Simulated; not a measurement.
# MoO2Me2 (C₂H₆MoO₂): trial inputs and their diagnosis

3 inputs were typed for MoO2Me2 (C₂H₆MoO₂). Each is run as it stands; the log then has to tell whether the result can be used.

Computed with an electronic-structure code, Gaussian basis. Level: the settings change from run to run.

4 further runs of the same task are left out: 4 set aside as unsound or not needed. Runs told in other sessions of the task aren't counted.

**1. The geometry**

The structure was relaxed beforehand with r2SCAN-D4/def2-SVP. Mo takes a core potential in def2 sets; no spin-orbit term is included.

11 atoms, charge 0, spin multiplicity 1.

Atoms are counted from 1 here; the program's logs count them from 0.

Bond lengths: Mo1–O2 1.687 Å, Mo1–O3 1.687 Å, Mo1–C4 2.096 Å, Mo1–C8 2.096 Å, C4–H5 1.102 Å, C4–H6 1.105 Å, C4–H7 1.104 Å, C8–H9 1.105 Å, C8–H10 1.104 Å, C8–H11 1.102 Å. Angles: O2–Mo1–O3 110.0°, O2–Mo1–C4 108.6°, O2–Mo1–C8 108.6°, O3–Mo1–C4 108.6°, O3–Mo1–C8 108.6°, C4–Mo1–C8 112.4°, Mo1–C4–H5 112.5°, Mo1–C4–H6 108.3°, Mo1–C4–H7 108.9°, H5–C4–H6 108.5°, H5–C4–H7 108.7°, H6–C4–H7 109.9°, Mo1–C8–H9 108.3°, Mo1–C8–H10 109.0°, Mo1–C8–H11 112.5°, H9–C8–H10 109.9°, H9–C8–H11 108.5°, H10–C8–H11 108.7°.

**2. Attempt 1**

File in.yaml:

```yaml
crystal:
  periodic: [false, false, false]
  atoms:
    - {symbol: Mo, position_ang: [0.651094, 0.001827, 0.449813]}
    - {symbol: O, position_ang: [0.662264, 0.003693, 2.136711]}
    - {symbol: O, position_ang: [2.232754, 0.004909, -0.136795]}
    - {symbol: C, position_ang: [-0.312465, 1.741679, -0.213266]}
    - {symbol: H, position_ang: [0.154768, 2.659010, 0.179947]}
    - {symbol: H, position_ang: [-1.362811, 1.708610, 0.128828]}
    - {symbol: H, position_ang: [-0.277866, 1.772227, -1.316701]}
    - {symbol: C, position_ang: [-0.303277, -1.743520, -0.211997]}
    - {symbol: H, position_ang: [-0.359424, -1.711099, -1.315271]}
    - {symbol: H, position_ang: [-1.321234, -1.779602, 0.214741]}
    - {symbol: H, position_ang: [0.236188, -2.657734, 0.084001]}
basis:
  gaussian: {orbitals: def2-mTZVPP, fitting: {mean_field: cc-pVTZ-jkfit}}
hamiltonian: {xc: {name: CAM-B3LYP}, dispersion: d4}
output: {forces: true}
```

The run is started by

```
> dft run in.yaml --threads 4 --pin off --events-out ev --progress --plain --max-ram 3916MiB
```

Log:

```text
Functional definition: CAM-B3LYP
  name "CAM-B3LYP"
  cite "Yanai, Tew & Handy, Chem. Phys. Lett. 393, 51 (2004) doi:10.1016/j.cplett.2004.06.011"
  cite "Iikura, Tsuneda, Yanai & Hirao, J. Chem. Phys. 115, 3540 (2001) doi:10.1063/1.1383587"
  cite "Becke, Phys. Rev. A 38, 3098 (1988) doi:10.1103/PhysRevA.38.3098"
  cite "Lee, Yang & Parr, Phys. Rev. B 37, 785 (1988) doi:10.1103/PhysRevB.37.785"
  cite "Vosko, Wilk & Nusair, Can. J. Phys. 58, 1200 (1980) doi:10.1139/p80-159"
  parameter alpha = 0.19
  parameter beta = 0.46
  parameter omega = 0.33/bohr
  parameter ac = 0.81
  # Exact exchange under (alpha + beta erf(omega r))/r, Becke's under what is left of 1/r.
  exchange = (1 - alpha - beta)*b88_x + beta*b88_x_sr(omega) + alpha*exact_x + beta*exact_x_lr(omega)
  correlation = (1 - ac)*vwn5_c + ac*lyp_c
Error: <dir> the basis set cc-pVTZ-JKFIT has no functions for Mo
```

Wall time 0.1 s (4 threads of Arm Neoverse V2, shared host).

**Diagnosis.** Refused before any calculation. The fitting set named has no entry for an element of this molecule. Cure: leave the fitting key out, or name a set that covers all elements and suits the basis.

**3. Attempt 2**

File in.yaml:

```yaml
crystal:
  periodic: [false, false, false]
  atoms:
    - {symbol: Mo, position_ang: [0.780512, -0.095097, 0.352907]}
    - {symbol: O, position_ang: [0.718534, 0.105387, 2.081556]}
    - {symbol: O, position_ang: [2.169011, -0.010239, -0.156366]}
    - {symbol: C, position_ang: [-0.330324, 1.736820, -0.340848]}
    - {symbol: H, position_ang: [0.029061, 2.672281, 0.271977]}
    - {symbol: H, position_ang: [-1.358814, 1.735155, 0.144994]}
    - {symbol: H, position_ang: [-0.155791, 1.866705, -1.272663]}
    - {symbol: C, position_ang: [-0.305885, -1.703232, -0.123302]}
    - {symbol: H, position_ang: [-0.438539, -1.679305, -1.266815]}
    - {symbol: H, position_ang: [-1.336892, -1.839883, 0.227410]}
    - {symbol: H, position_ang: [0.331883, -2.534701, 0.181626]}
basis:
  gaussian: {orbitals: def2-SVP}
hamiltonian: {xc: {name: HF}, pseudopotentials: {relativity: none}}
scf: {omitted_lower_state_checks: [starts]}
relax: {f_tol: 0.001, max_steps: 3}
```

Launched as before.

Log:

```text
Functional definition: HF
  name "HF"
  cite "Fock, Z. Phys. 61, 126 (1930) doi:10.1007/BF01340294"
  parent pbe
  exchange = exact_x
  correlation = 0
these checks for a lower state are left out or cut short: starts
1302 factors; integrals over basis functions are off by at most 4.6e-4 eV
mean field evaluation 1: about -8049.1437 eV, gradient 6.9e1 eV
mean field evaluation 2: about -8049.3143 eV, gradient 6.9e1 eV
mean field evaluation 4: about -8058.7674 eV, gradient 1.2e1 eV
mean field evaluation 8: about -8059.1199 eV, gradient 5.7e-1 eV
mean field -8059.14583736 eV, -296.1681468379 hartree, gradient 4.8e-5 eV, S^2 0.000000; 0 other end points of the search recorded, 0 dependent functions left out
the calculation of the forces begins
reference -8059.14583736 eV, -296.1681468379 hartree; 24, 24 occupied and 93, 93 virtual orbitals, 1302 factors
relax step   1: F+E_penalty+E_count = -8059.14583736 eV  Δ(F+E_penalty+E_count) = +0.000e0 eV  max|allowed force component| = 1.548e1 eV/Å  Δτ_max = 0.0000 Å  (50 SCF iters, accepted)
these checks for a lower state are left out or cut short: starts, cluster_reference, orbital_swaps, neighbouring_geometries, increment
1302 factors; integrals over basis functions are off by at most 3.9e-4 eV
mean field evaluation 16: about -8059.4099 eV, gradient 3.9e1 eV
mean field -8061.68061137 eV, -296.2612980644 hartree, gradient 1.9e-5 eV, S^2 0.000000; 0 other end points of the search recorded, 0 dependent functions left out
the calculation of the forces begins
reference -8061.68061137 eV, -296.2612980644 hartree; 24, 24 occupied and 93, 93 virtual orbitals, 1302 factors
relax step   2: F+E_penalty+E_count = -8061.68061137 eV  Δ(F+E_penalty+E_count) = -2.535e0 eV  max|allowed force component| = 3.077e0 eV/Å  Δτ_max = 0.1931 Å  (53 SCF iters, accepted)
these checks for a lower state are left out or cut short: starts, cluster_reference, orbital_swaps, neighbouring_geometries, increment
1302 factors; integrals over basis functions are off by at most 4.1e-4 eV
mean field evaluation 32: about -8061.8051 eV, gradient 2.1e-5 eV
mean field -8061.80509899 eV, -296.2658729001 hartree, gradient 2.0e-5 eV, S^2 0.000000; 0 other end points of the search recorded, 0 dependent functions left out
the calculation of the forces begins
reference -8061.80509899 eV, -296.2658729001 hartree; 24, 24 occupied and 93, 93 virtual orbitals, 1302 factors
relax step   3: F+E_penalty+E_count = -8061.80509899 eV  Δ(F+E_penalty+E_count) = -1.245e-1 eV  max|allowed force component| = 1.014e0 eV/Å  Δτ_max = 0.1511 Å  (55 SCF iters, accepted)
Error: geometry relaxation did not converge after 3 steps: max|allowed force component| = 1.01e0 eV/Å (threshold 1.0e-3). Raise `relax.max_steps` over both its present limit and 3, loosen `relax.f_tol`, or start from a geometry closer to equilibrium. Where this run's directory can be resumed (`checkpoint.write`), a resume goes on for up to `relax.max_steps` more
```

Wall time 3.3 s (4 threads of Arm Neoverse V2, shared host).

What is wrong: The run did not converge. The relaxation is allowed too few steps for its threshold. The start was also shaken off the relaxed geometry, so there is far to go. Fix: raise relax.max_steps.

**4. Attempt 3**

File in.yaml:

```yaml
crystal:
  periodic: [false, false, false]
  atoms:
    - {symbol: Mo, position_ang: [0.651094, 0.001827, 0.449813]}
    - {symbol: O, position_ang: [0.662264, 0.003693, 2.136711]}
    - {symbol: O, position_ang: [2.232754, 0.004909, -0.136795]}
    - {symbol: C, position_ang: [-0.312465, 1.741679, -0.213266]}
    - {symbol: H, position_ang: [0.154768, 2.659010, 0.179947]}
    - {symbol: H, position_ang: [-1.362811, 1.708610, 0.128828]}
    - {symbol: H, position_ang: [-0.277866, 1.772227, -1.316701]}
    - {symbol: C, position_ang: [-0.303277, -1.743520, -0.211997]}
    - {symbol: H, position_ang: [-0.359424, -1.711099, -1.315271]}
    - {symbol: H, position_ang: [-1.321234, -1.779602, 0.214741]}
    - {symbol: H, position_ang: [0.236188, -2.657734, 0.084001]}
basis:
  gaussian: {orbitals: def2-SVPD, final_grid: {core_spheres: 1, valence_spheres: 1, degree: 1}}
hamiltonian: {xc: {name: PBE}}
output: {forces: true}
```

Same command.

Log, cut to the lines that bear on the results:

```text
Functional definition: PBE
  name "PBE"
  cite "Perdew, Burke & Ernzerhof, Phys. Rev. Lett. 77, 3865 (1996) doi:10.1103/PhysRevLett.77.3865"
  parent pbe
[...]
1398 factors; their error is unknown
[...]
a density is far from that of the atoms, so the factors are made again for it
1936 factors; integrals over basis functions are off by at most 9.2e-4 eV
[...]
mean field -8302.33096020 eV, -305.1050352653 hartree, gradient 5.1e-5 eV, S^2 0.000000; 5 other end points of the search recorded, 0 dependent functions left out
[...]
reference -8302.33096221 eV, -305.1050353393 hartree; 24, 24 occupied and 144, 144 virtual orbitals, 1936 factors
Total energy: -8302.33096221 eV, -305.1050353393 hartree
Atom 0 at     0.651094     0.001827     0.449813 Å, force   -34.049907    -0.158297   -23.438460 eV/Å
Atom 1 at     0.662264     0.003693     2.136711 Å, force   -13.489402    -0.439458     6.277436 eV/Å
Atom 2 at     2.232754     0.004909    -0.136795 Å, force     1.070466     0.408586   -14.835119 eV/Å
Atom 3 at    -0.312465     1.741679    -0.213266 Å, force    24.036990    77.136210    23.287442 eV/Å
Atom 4 at     0.154768     2.659010     0.179947 Å, force     1.468956    -8.802684    -1.115525 eV/Å
Atom 5 at    -1.362811     1.708610     0.128828 Å, force     8.673208   -29.631120   -17.664332 eV/Å
Atom 6 at    -0.277866     1.772227    -1.316701 Å, force   -10.620927   -27.466570    11.052905 eV/Å
Atom 7 at    -0.303277    -1.743520    -0.211997 Å, force    30.765632   -76.553573    13.881426 eV/Å
Atom 8 at    -0.359424    -1.711099    -1.315271 Å, force   -13.546011    29.366767    14.384740 eV/Å
Atom 9 at    -1.321234    -1.779602     0.214741 Å, force     6.339894    27.368443   -13.743220 eV/Å
Atom 10 at     0.236188    -2.657734     0.084001 Å, force    -0.648900     8.771695     1.912707 eV/Å
Dipole moment:    -0.655630    -0.004224    -0.454694 e Å
```

It took 17 s on 4 threads of Arm Neoverse V2, shared host.

Diagnosis: The run converged, but a converged run isn't a right one. The integration grid is far too coarse. Its energy carries the error of the grid. Cure: drop final_grid and take the default grid.

**5. How the tries ended**

```
attempt                  level          ended                                                               cause   time
      1  CAM-B3LYP/def2-mTZVPP        refused  the fitting set named has no entry for an element of this molecule  0.1 s
      2            HF/def2-SVP  not converged           the relaxation is allowed too few steps for its threshold  3.3 s
      3          PBE/def2-SVPD      converged                              the integration grid is far too coarse   17 s
```

In words: 1 refused, 1 not converged, 1 converged. A refusal costs next to no computing time. The dangerous case is the input that converges on a wrong geometry, charge, spin, basis or grid: often only a look at the input shows it.
